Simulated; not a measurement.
# Cu3O2: properties of a relaxed candidate, part 2 of 4

The task, for Cu3O2: compute bands, density of states and charges, tighten the relaxation, test it by its phonons and see how the gap depends on the functional.

DFT PBE, scalar-relativistic, plane waves, PAW. The steps go on from the part before.

### 4 Relaxing to 0.001 eV/Å, on the response runs' mesh and smearing

File input.yaml:

```yaml
crystal:
  lattice:
    - [-2.0334859244, 2.0334859244, 3.6697445301]
    - [2.0334859244, -2.0334859244, 3.6697445301]
    - [2.0334859244, 2.0334859244, -3.6697445301]
  atoms:
    - { symbol: Cu, position: [0.25, 0.75, 0.5] }
    - { symbol: Cu, position: [0.75, 0.25, 0.5] }
    - { symbol: Cu, position: [0.0, 0.0, 0.0] }
    - { symbol: O, position: [0.0, 0.5, 0.5] }
    - { symbol: O, position: [0.5, 0.0, 0.5] }
basis:
  ecutwfc: 420
kpoints:
  mp_grid: { grid: [14, 14, 14] }
hamiltonian:
  xc: pbe
scf:
  occupations: { method: fermi_dirac, width: 0.15 }
output:
  forces: true
  stress: true
  eigenvalues: true
relax:
  adjacent_minimum: "off"
  f_tol: 0.001
  max_steps: 60
  cell: { stress_tol: 0.01 }
```

On the command line:

```sh
$ dft run input.yaml --threads 1 --pin off --max-ram 2560MiB --backend cpu --events-out ev --progress --plain --runs-dir out
```

What it wrote:

```text
Warning: RAYON_NUM_THREADS=1 ignored (pool sized by the plan → 1); use --threads N
band count auto-derived: 43 (N_el = 69.0; filled up to band 35; 42 by the electrons, moments and atoms)
Engine: dft, x86_64-unknown-linux-gnu
Pseudopotentials: kind: paw
Pseudopotential: Cu, paw, valence charge 19, recommended cutoff 420 eV (normal), Cu.paw
Pseudopotential: O, paw, valence charge 6, recommended cutoff 420 eV (normal), O.paw
Functional definition: PBE
  parameter kappa = 0.804
  parameter beta = 0.06672455060314922
  exchange = pbe_x(kappa = kappa, mu = beta*pi^2/3)
  correlation = pbe_c(beta = beta)
Crystal: 5 atoms, lattice volume = 60.699 Å³
Basis set: ecut = 420 eV, 1201 PW (Γ), exchange–correlation on 64×64×64 points (8 copies of the dense FFT grid, shifted against one another)
Bands: 43, of which v1, the nominal top of the filled ones, is band 35 counted from 1 (34 counted from 0)
Symmetry: 16 space group operations
Space group: I4/mmm (ITA 139), of the structure as read, at distance tolerance 3.9e-5 Å
k-points: 244 of 2744
Non-local potential: Cu, projectors of the file, l = 0: 3, l = 1: 2, l = 2: 3, l = 3: 1
Non-local potential: O, projectors of the file, l = 0: 2, l = 1: 2, l = 2: 1
PAW form: soft (Blöchl's): semilocal exchange-correlation on the pseudo side does not see the compensation charge
PAW one-centre angular grid: Cu, 590 points (default); XC on 64 Gauss nodes
PAW one-centre angular grid: O, 110 points (default); XC on 64 Gauss nodes
Initial density: superposition of atomic densities (neutral atoms: chi_scale 0, normalization atom), corrected by the library's trained network
Initial wavefunctions: pseudopotential atomic-orbital guess
Functional: x = pbe(κ = 0.804, μ = 0.2195149727645171), c = pbe(β = 0.06672455060314922)
SCF iter   1: F=—  HF=-21007.063871 eV  |F-HF|=—  |Δ(HF+E_count)|=         —  Δρ=9.89e-3  dr2=4.38e-2  ethr=1.77e-3  ⟨swp⟩=5.5  Hψ=39611  notcnv=0  defer=70
preconditioner: auto → LDOS  [metal: Δε(μ)=0.011 eV  Ē_g=11.591 eV  σ=0.150 eV  W_gap=0.02  n_scr=22 (ndim 8)  ℏωp=32.0 eV  f_vac=0.090  D(μ)=2.16/eV (n_scr^D=14)  β→1.0]
SCF iter   2: F=—  HF=-21007.056966 eV  |F-HF|=—  |Δ(HF+E_count)|=   6.91e-3  Δρ=1.82e-3  dr2=1.26e-3  ethr=6.35e-5  ⟨swp⟩=1.3  Hψ=12622  notcnv=0  defer=74
SCF iter   3: F=—  HF=-21007.057911 eV  |F-HF|=—  |Δ(HF+E_count)|=   9.45e-4  Δρ=3.22e-3  dr2=3.96e-3  ethr=1.83e-6  ⟨swp⟩=2.0  Hψ=18320  notcnv=0  defer=74
SCF iter   4: F=—  HF=-21007.057413 eV  |F-HF|=—  |Δ(HF+E_count)|=   4.98e-4  Δρ=1.18e-3  dr2=5.27e-4  ethr=1.83e-6  ⟨swp⟩=2.0  Hψ=18318  notcnv=0  defer=74
SCF iter   5: F=—  HF=-21007.057262 eV  |F-HF|=—  |Δ(HF+E_count)|=   1.51e-4  Δρ=5.36e-4  dr2=1.03e-4  ethr=7.63e-7  ⟨swp⟩=2.0  Hψ=15303  notcnv=0  defer=74
SCF iter   6: F=—  HF=-21007.057244 eV  |F-HF|=—  |Δ(HF+E_count)|=   1.82e-5  Δρ=1.32e-4  dr2=6.96e-6  ethr=1.50e-7  ⟨swp⟩=2.1  Hψ=12864  notcnv=0  defer=74
SCF iter   7: F=—  HF=-21007.057240 eV  |F-HF|=—  |Δ(HF+E_count)|=   3.45e-6  Δρ=3.80e-5  dr2=6.31e-7  ethr=1.01e-8  ⟨swp⟩=1.8  Hψ=10971  notcnv=0  defer=74
SCF iter   8: F=-21007.057240 eV  HF=-21007.057240 eV  |F-HF|=2.70e-8  |Δ(HF+E_count)|=   5.76e-8  Δρ=8.01e-6  dr2=2.96e-8  ethr=1.45e-10  ⟨swp⟩=8.0  Hψ=39401  notcnv=0
SCF 1 converged in 8 iterations: F = -21007.057240 eV  dr2 = 2.96e-8
relax step   1: F+E_penalty+E_count = -21007.05724001 eV  Δ(F+E_penalty+E_count) = +0.000e0 eV  max|allowed force component| = 3.469e-18 eV/Å  Δτ_max = 0.0000 Å  P = +0.327 GPa  Ω = 60.699 Å³  (8 SCF iters, dr2 threshold 1.00e-7 eV, accepted)
Crystal: 5 atoms, lattice volume = 60.825 Å³
Initial density: handed on by an earlier stage of this run
Initial wavefunctions: those handed on with the density
iter 1 solved again at ethr=3.99e-7 eV; its pass at ethr=3.10e-3 eV (dr2=2.76e-4 eV) is discarded
SCF iter   1: F=—  HF=-21007.057289 eV  |F-HF|=—  |Δ(HF+E_count)|=         —  Δρ=7.60e-4  dr2=2.65e-4  ethr=3.99e-7  ⟨swp⟩=2.3  Hψ=41160  notcnv=0
preconditioner: auto → LDOS  [metal: Δε(μ)=0.021 eV  Ē_g=11.580 eV  σ=0.150 eV  W_gap=0.03  n_scr=22 (ndim 8)  ℏωp=31.9 eV  f_vac=0.090  D(μ)=2.06/eV (n_scr^D=14)  β→1.0]
SCF iter   2: F=—  HF=-21007.057288 eV  |F-HF|=—  |Δ(HF+E_count)|=   1.35e-7  Δρ=6.41e-4  dr2=1.54e-4  ethr=3.84e-7  ⟨swp⟩=2.0  Hψ=14830  notcnv=0
SCF iter   3: F=—  HF=-21007.057252 eV  |F-HF|=—  |Δ(HF+E_count)|=   3.61e-5  Δρ=2.09e-4  dr2=2.33e-5  ethr=2.24e-7  ⟨swp⟩=2.0  Hψ=14229  notcnv=0
SCF iter   4: F=—  HF=-21007.057251 eV  |F-HF|=—  |Δ(HF+E_count)|=   1.09e-6  Δρ=1.03e-4  dr2=4.67e-6  ethr=3.37e-8  ⟨swp⟩=1.0  Hψ=10495  notcnv=0
SCF iter   5: F=—  HF=-21007.057251 eV  |F-HF|=—  |Δ(HF+E_count)|=   9.79e-8  Δρ=4.76e-5  dr2=7.90e-7  ethr=6.77e-9  ⟨swp⟩=2.4  Hψ=13333  notcnv=0
SCF iter   6: F=-21007.057251 eV  HF=-21007.057251 eV  |F-HF|=1.51e-8  |Δ(HF+E_count)|=   1.56e-8  Δρ=5.31e-6  dr2=3.02e-9  ethr=7.25e-10  ⟨swp⟩=4.9  Hψ=35626  notcnv=0
SCF 2 converged in 6 iterations: F = -21007.057251 eV  dr2 = 3.02e-9
relax step   2: F+E_penalty+E_count = -21007.05725140 eV  Δ(F+E_penalty+E_count) = -1.139e-5 eV  max|allowed force component| = 2.082e-18 eV/Å  Δτ_max = 0.0000 Å  P = +0.159 GPa  Ω = 60.825 Å³  energy of the carried Pulay correction = -4.006e-4 eV  (6 SCF iters, dr2 threshold 5.00e-7 eV, accepted)
Crystal: 5 atoms, lattice volume = 61.034 Å³
Basis set: ecut = 420 eV, 1193 PW (Γ), exchange–correlation on 64×64×64 points (8 copies of the dense FFT grid, shifted against one another)
iter 1 solved again at ethr=3.16e-6 eV; its pass at ethr=3.10e-3 eV (dr2=2.18e-3 eV) is discarded
SCF iter   1: F=—  HF=-21007.057179 eV  |F-HF|=—  |Δ(HF+E_count)|=         —  Δρ=2.12e-3  dr2=2.13e-3  ethr=3.16e-6  ⟨swp⟩=2.1  Hψ=42283  notcnv=0
preconditioner: auto → LDOS  [metal: Δε(μ)=0.019 eV  Ē_g=11.566 eV  σ=0.150 eV  W_gap=0.03  n_scr=22 (ndim 8)  ℏωp=31.9 eV  f_vac=0.091  D(μ)=2.10/eV (n_scr^D=14)  β→1.0]
SCF iter   2: F=—  HF=-21007.057083 eV  |F-HF|=—  |Δ(HF+E_count)|=   9.58e-5  Δρ=1.27e-3  dr2=6.19e-4  ethr=3.09e-6  ⟨swp⟩=2.1  Hψ=14003  notcnv=0
SCF iter   3: F=—  HF=-21007.056970 eV  |F-HF|=—  |Δ(HF+E_count)|=   1.13e-4  Δρ=6.37e-4  dr2=2.00e-4  ethr=8.96e-7  ⟨swp⟩=2.0  Hψ=17467  notcnv=0
SCF iter   4: F=—  HF=-21007.056953 eV  |F-HF|=—  |Δ(HF+E_count)|=   1.73e-5  Δρ=2.88e-4  dr2=3.90e-5  ethr=2.90e-7  ⟨swp⟩=2.3  Hψ=14442  notcnv=0
SCF iter   5: F=—  HF=-21007.056955 eV  |F-HF|=—  |Δ(HF+E_count)|=   1.60e-6  Δρ=1.70e-4  dr2=1.07e-5  ethr=5.65e-8  ⟨swp⟩=2.1  Hψ=12100  notcnv=0
SCF iter   6: F=—  HF=-21007.056955 eV  |F-HF|=—  |Δ(HF+E_count)|=   5.69e-8  Δρ=5.28e-5  dr2=9.72e-7  ethr=1.55e-8  ⟨swp⟩=1.0  Hψ=10492  notcnv=0
SCF iter   7: F=-21007.056955 eV  HF=-21007.056955 eV  |F-HF|=4.88e-8  |Δ(HF+E_count)|=   9.28e-8  Δρ=1.33e-5  dr2=6.25e-8  ethr=4.95e-10  ⟨swp⟩=4.4  Hψ=34348  notcnv=0
SCF 3 converged in 7 iterations: F = -21007.056955 eV  dr2 = 6.25e-8
relax step   3: F+E_penalty+E_count = -21007.05695455 eV  Δ(F+E_penalty+E_count) = +2.969e-4 eV  max|allowed force component| = 3.816e-18 eV/Å  Δτ_max = 0.0000 Å  P = +0.064 GPa  Ω = 61.034 Å³  energy of the carried Pulay correction = -1.103e-3 eV  (7 SCF iters, dr2 threshold 3.42e-7 eV, accepted)
[... 10 lines left out ...]
relax step   4: F+E_penalty+E_count = -21007.05689888 eV  Δ(F+E_penalty+E_count) = +5.567e-5 eV  max|allowed force component| = 4.510e-18 eV/Å  Δτ_max = 0.0000 Å  P = -0.024 GPa  Ω = 61.058 Å³  energy of the carried Pulay correction = -1.167e-3 eV  (6 SCF iters, dr2 threshold 6.23e-8 eV, accepted)
[... 10 lines left out ...]
relax step   5: F+E_penalty+E_count = -21007.05692761 eV  Δ(F+E_penalty+E_count) = -2.873e-5 eV  max|allowed force component| = 9.021e-18 eV/Å  Δτ_max = 0.0000 Å  P = +0.000 GPa  Ω = 61.049 Å³  energy of the carried Pulay correction = -1.139e-3 eV  (6 SCF iters, dr2 threshold 5.36e-9 eV, accepted)
[... 13 lines left out ...]
relax step   6: F+E_penalty+E_count = -21007.05811051 eV  Δ(F+E_penalty+E_count) = -1.183e-3 eV  max|allowed force component| = 4.510e-18 eV/Å  Δτ_max = 0.0000 Å  P = +0.027 GPa  Ω = 61.049 Å³  stress off target by 3.68e-2 GPa  SCF on the basis re-selected at this cell (its energy is not comparable with the rows above)  (9 SCF iters)
[... 11 lines left out ...]
relax step   7: F+E_penalty+E_count = -21007.05803750 eV  Δ(F+E_penalty+E_count) = +7.300e-5 eV  max|allowed force component| = 7.980e-18 eV/Å  Δτ_max = 0.0000 Å  P = +0.000 GPa  Ω = 61.072 Å³  energy of the carried Pulay correction = -7.610e-5 eV  (6 SCF iters, dr2 threshold 3.39e-9 eV, accepted)
iter 1 solved again at ethr=5.66e-8 eV; its pass at ethr=3.10e-3 eV (dr2=3.90e-5 eV) is discarded
SCF iter   1: F=—  HF=-21007.058111 eV  |F-HF|=—  |Δ(HF+E_count)|=         —  Δρ=3.97e-6  dr2=2.07e-9  ethr=5.66e-8  ⟨swp⟩=3.1  Hψ=62508  notcnv=0
eigensolver tolerance schedule: the retry pair's looser diagonalisation over-reported the residual by 18863.57 of it (diagonalisation noise at 0.53 of the residual, at the tolerance the schedule requests for it); recorded, not acted on — ethr = c·dr2/N_el stays at c = 1.0e-1
preconditioner: auto → LDOS  [metal: Δε(μ)=0.016 eV  Ē_g=11.556 eV  σ=0.150 eV  W_gap=0.03  n_scr=22 (ndim 8)  ℏωp=31.9 eV  f_vac=0.091  D(μ)=2.08/eV (n_scr^D=14)  β→1.0]
SCF iter   2: F=—  HF=-21007.058108 eV  |F-HF|=—  |Δ(HF+E_count)|=   3.19e-6  Δρ=2.81e-6  dr2=2.35e-9  ethr=3.00e-12  ⟨swp⟩=3.0  Hψ=27082  notcnv=0
SCF iter   3: F=—  HF=-21007.058108 eV  |F-HF|=—  |Δ(HF+E_count)|=  3.31e-10  Δρ=1.58e-6  dr2=8.16e-10  ethr=3.00e-12  ⟨swp⟩=2.0  Hψ=14435  notcnv=0
SCF iter   4: F=—  HF=-21007.058108 eV  |F-HF|=—  |Δ(HF+E_count)|=  1.82e-11  Δρ=1.10e-6  dr2=4.28e-10  ethr=1.18e-12  ⟨swp⟩=2.0  Hψ=14638  notcnv=0
SCF iter   5: F=—  HF=-21007.058108 eV  |F-HF|=—  |Δ(HF+E_count)|=  3.64e-11  Δρ=5.57e-7  dr2=1.37e-10  ethr=1.00e-12  ⟨swp⟩=2.0  Hψ=14004  notcnv=0
SCF iter   6: F=—  HF=-21007.058108 eV  |F-HF|=—  |Δ(HF+E_count)|=    0.00e0  Δρ=2.96e-7  dr2=3.93e-11  ethr=1.00e-12  ⟨swp⟩=1.0  Hψ=10492  notcnv=0
SCF iter   7: F=—  HF=-21007.058108 eV  |F-HF|=—  |Δ(HF+E_count)|=  3.64e-12  Δρ=1.24e-7  dr2=5.96e-12  ethr=1.00e-12  ⟨swp⟩=1.0  Hψ=10492  notcnv=0
SCF iter   8: F=-21007.058108 eV  HF=-21007.058108 eV  |F-HF|=1.46e-11  |Δ(HF+E_count)|=  7.28e-12  Δρ=5.25e-8  dr2=1.07e-12  ethr=1.00e-12  ⟨swp⟩=3.4  Hψ=38121  notcnv=0
SCF 8 converged in 8 iterations: F = -21007.058108 eV  dr2 = 1.07e-12
relax step   8: F+E_penalty+E_count = -21007.05810791 eV  Δ(F+E_penalty+E_count) = -7.041e-5 eV  max|allowed force component| = 5.898e-18 eV/Å  Δτ_max = 0.0000 Å  P = +0.001 GPa  Ω = 61.072 Å³  stress off target by 1.97e-3 GPa  SCF on the basis re-selected at this cell (its energy is not comparable with the rows above)  (8 SCF iters)
basis re-selected at this cell: Δ(F+E_penalty+E_count) = -7.041e-5 eV, ΔP = +0.001 GPa vs the last step (what re-selecting the basis moved, of the pressure what is left beyond the Pulay correction that the steps carried, after the strain that the cell walked since its last selection, with what the two solves' SCF thresholds leave and, on support functions, any second-order correction that the steps lacked; it is no measure of the basis error at this ecutwfc). This SCF's stress stands 1.97e-3 GPa from its target on what of the cell is left free (relax.cell.stress_tol is 1.00e-2 GPa) and its largest allowed force component is 5.90e-18 eV/Å (relax.f_tol is 1.00e-3 eV/Å): within both
SCF converged after 8 iterations
Free energy (F): -21007.058108 eV
Harris-Foulkes:  -21007.058108 eV  (|F-HF|=1.46e-11)
Internal energy: -21006.893699 eV  (E = F + TS)
E sigma→0 (E₀):  -21006.975903 eV
Entropy (-TS):   -0.164409 eV (-32.882 meV/atom)
Fermi energy:    10.407492 eV
--- Per-component energies (eV) ---
  E_band       = -1407.029360
  E_kinetic    = 1240.989965
  E_local      = -15364.814287  (includes V_loc(G=0)·N_el)
  E_nonlocal   = 1274.886847
  E_hartree    = 6700.996255
  E_xc         = -410.728192
  E_vxc        = -527.664137  (∫ρ·V_xc dr)
  E_paw        = -5308.195476  (= ΣΔE_a)
  E_vpaw       = -1432.425824  (= ΣTr[D̂ρ^β])
  E_aug_tail   = 0.005579  (compensation charges beyond the density's cutoff)
  E_ewald      = -9140.034389
  E_smearing   = -0.164409  (= −TS)
  E_closure    = -0.000000  (closes the sum)
  Σ components = -21007.058108   (vs F -21007.058108, Δ=0.00e0)
--- Forces (eV/Å), atoms counted from 1 ---
  atom   1  Cu    -0.00000000    -0.00000000    -0.00000000
  atom   2  Cu     0.00000000    -0.00000000     0.00000000
  atom   3  Cu     0.00000000     0.00000000    -0.00000000
  atom   4  O      0.00000000    -0.00000000     0.00000000
  atom   5  O     -0.00000000    -0.00000000     0.00000000
  max |Σ_I F_I| component: 1.39e-17 eV/Å
--- Stress (GPa, compression-positive) ---
        0.001974       0.000000       0.000000
        0.000000       0.001974      -0.000000
        0.000000      -0.000000      -0.001185
  P = ⅓ Tr σ = 0.0009 GPa (0.009 kbar)
--- Band table (eV; the first three rows and the last of 244) ---
  k-point 0: bands = ["-102.0568", "-101.8695", "-101.8682", "-59.4591", "-59.4516", "-59.4434", "-59.4434", "-59.4207", "-59.1581", "-59.1581", "-59.1468", "-59.1468", "-8.7788", "-7.5897", "3.7191", "4.8103", "4.8103", "5.3832", "5.7066", "7.2970", "7.4271", "7.4271", "7.4981", "7.9812", "7.9812", "8.1638", "8.2190", "8.2665", "8.4479", "8.4479", "8.7217", "8.8454", "9.5702", "9.5702", "10.6859", "10.8019", "15.4574", "15.4574", "17.1595", "17.4917", "21.3023", "21.5025", "22.8730"]
  k-point 1: bands = ["-102.0568", "-101.8695", "-101.8682", "-59.4588", "-59.4528", "-59.4434", "-59.4423", "-59.4209", "-59.1581", "-59.1575", "-59.1474", "-59.1467", "-8.7536", "-7.6029", "3.6919", "4.7232", "4.8291", "5.3859", "5.7491", "7.1977", "7.4306", "7.4442", "7.5241", "7.7627", "7.7879", "8.2088", "8.3809", "8.4265", "8.4288", "8.4413", "8.8176", "8.8405", "9.5869", "9.6034", "10.6112", "10.8863", "14.9261", "15.6460", "17.2875", "18.0632", "21.4323", "21.5721", "22.5607"]
  k-point 2: bands = ["-102.0568", "-101.8694", "-101.8683", "-59.4580", "-59.4552", "-59.4434", "-59.4400", "-59.4217", "-59.1582", "-59.1558", "-59.1491", "-59.1466", "-8.6818", "-7.6397", "3.6163", "4.4911", "4.8703", "5.3950", "5.8224", "6.9076", "7.4324", "7.4889", "7.5361", "7.6002", "7.6958", "8.2386", "8.3618", "8.4278", "8.4657", "8.5622", "8.7478", "9.1919", "9.6329", "9.7314", "10.4483", "11.1101", "14.0017", "16.1220", "17.6400", "19.0428", "20.9893", "21.8859", "21.9148"]
  k-point 243: bands = ["-102.0568", "-101.8695", "-101.8682", "-59.4536", "-59.4514", "-59.4436", "-59.4436", "-59.4266", "-59.1578", "-59.1578", "-59.1469", "-59.1469", "-8.3836", "-7.9542", "2.6630", "5.3246", "5.3246", "6.3778", "6.4348", "6.8889", "6.8889", "6.9312", "7.1098", "7.1098", "7.5977", "7.9281", "8.1902", "8.4130", "8.5869", "8.5984", "8.5984", "8.8433", "9.0788", "10.0332", "10.0332", "13.4678", "14.9959", "16.5642", "16.5642", "17.6707", "19.5387", "23.6982", "23.6982"]
--- Relaxed structure (6 steps of the walk, 6 accepted, 2 SCFs on fresh bases) ---
  F+E_penalty+E_count = -21007.05810791 eV   max|allowed force component| = 5.898e-18 eV/Å   (the final SCF, on the basis selected at the relaxed cell)
  cell:  # Å, volume = 61.0724 Å³
    - [-2.041298323736682, 2.041298323736682, 3.6641375665229794]
    - [2.041298323736682, -2.041298323736682, 3.6641375665229794]
    - [2.041298323736682, 2.041298323736682, -3.6641375665229794]
  atoms:
    - { symbol: Cu, position: [0.25000000000000006, 0.75, 0.5] }
    - { symbol: Cu, position: [0.75, 0.25000000000000006, 0.5] }
    - { symbol: Cu, position: [1.3272454936142822e-36, -9.429454918047109e-36, -8.102209424432827e-36] }
    - { symbol: O, position: [-8.981887601955742e-37, 0.5, 0.5] }
    - { symbol: O, position: [0.5, -7.450709359243994e-36, 0.5] }
```

Wall time 5.5 min (1 thread of Intel Xeon at 2.70GHz, shared host); peak memory 0.73 GiB.

The steps of the relaxation:

```
step  E - E(step 1) (eV/cell)  largest force component (eV/Å)  pressure (GPa)  volume (Å³)
   1                   0.0000                          0.0000            0.33        60.70
   2                   0.0000                          0.0000            0.16        60.82
   3                   0.0003                          0.0000            0.06        61.03
   4                   0.0003                          0.0000           -0.02        61.06
   5                   0.0003                          0.0000            0.00        61.05
   6                  -0.0009                          0.0000            0.03        61.05
   7                  -0.0008                          0.0000            0.00        61.07
   8                  -0.0009                          0.0000            0.00        61.07
```

Step 1 is the start. Steps 6, 8 each repeat the geometry before them on a plane-wave basis chosen anew, so the energy can jump there without any move.

Lengths and angles in the start's conventional setting:

|  | before | after | change |
| --- | --- | --- | --- |
| a (Å) | 4.067 | 4.083 | +0.4 % |
| b (Å) | 4.067 | 4.083 | +0.4 % |
| c (Å) | 7.339 | 7.328 | -0.2 % |
| volume (Å³/atom) | 12.14 | 12.21 | +0.6 % |
| shortest distance (Å) | 1.835 | 1.832 | -0.2 % |
| space group (0.01 Å) | I4/mmm | I4/mmm | same |

The run keeps the 16 symmetry operations of the start, so it could not have lowered the symmetry.

(Continued in part 3 of 4.)
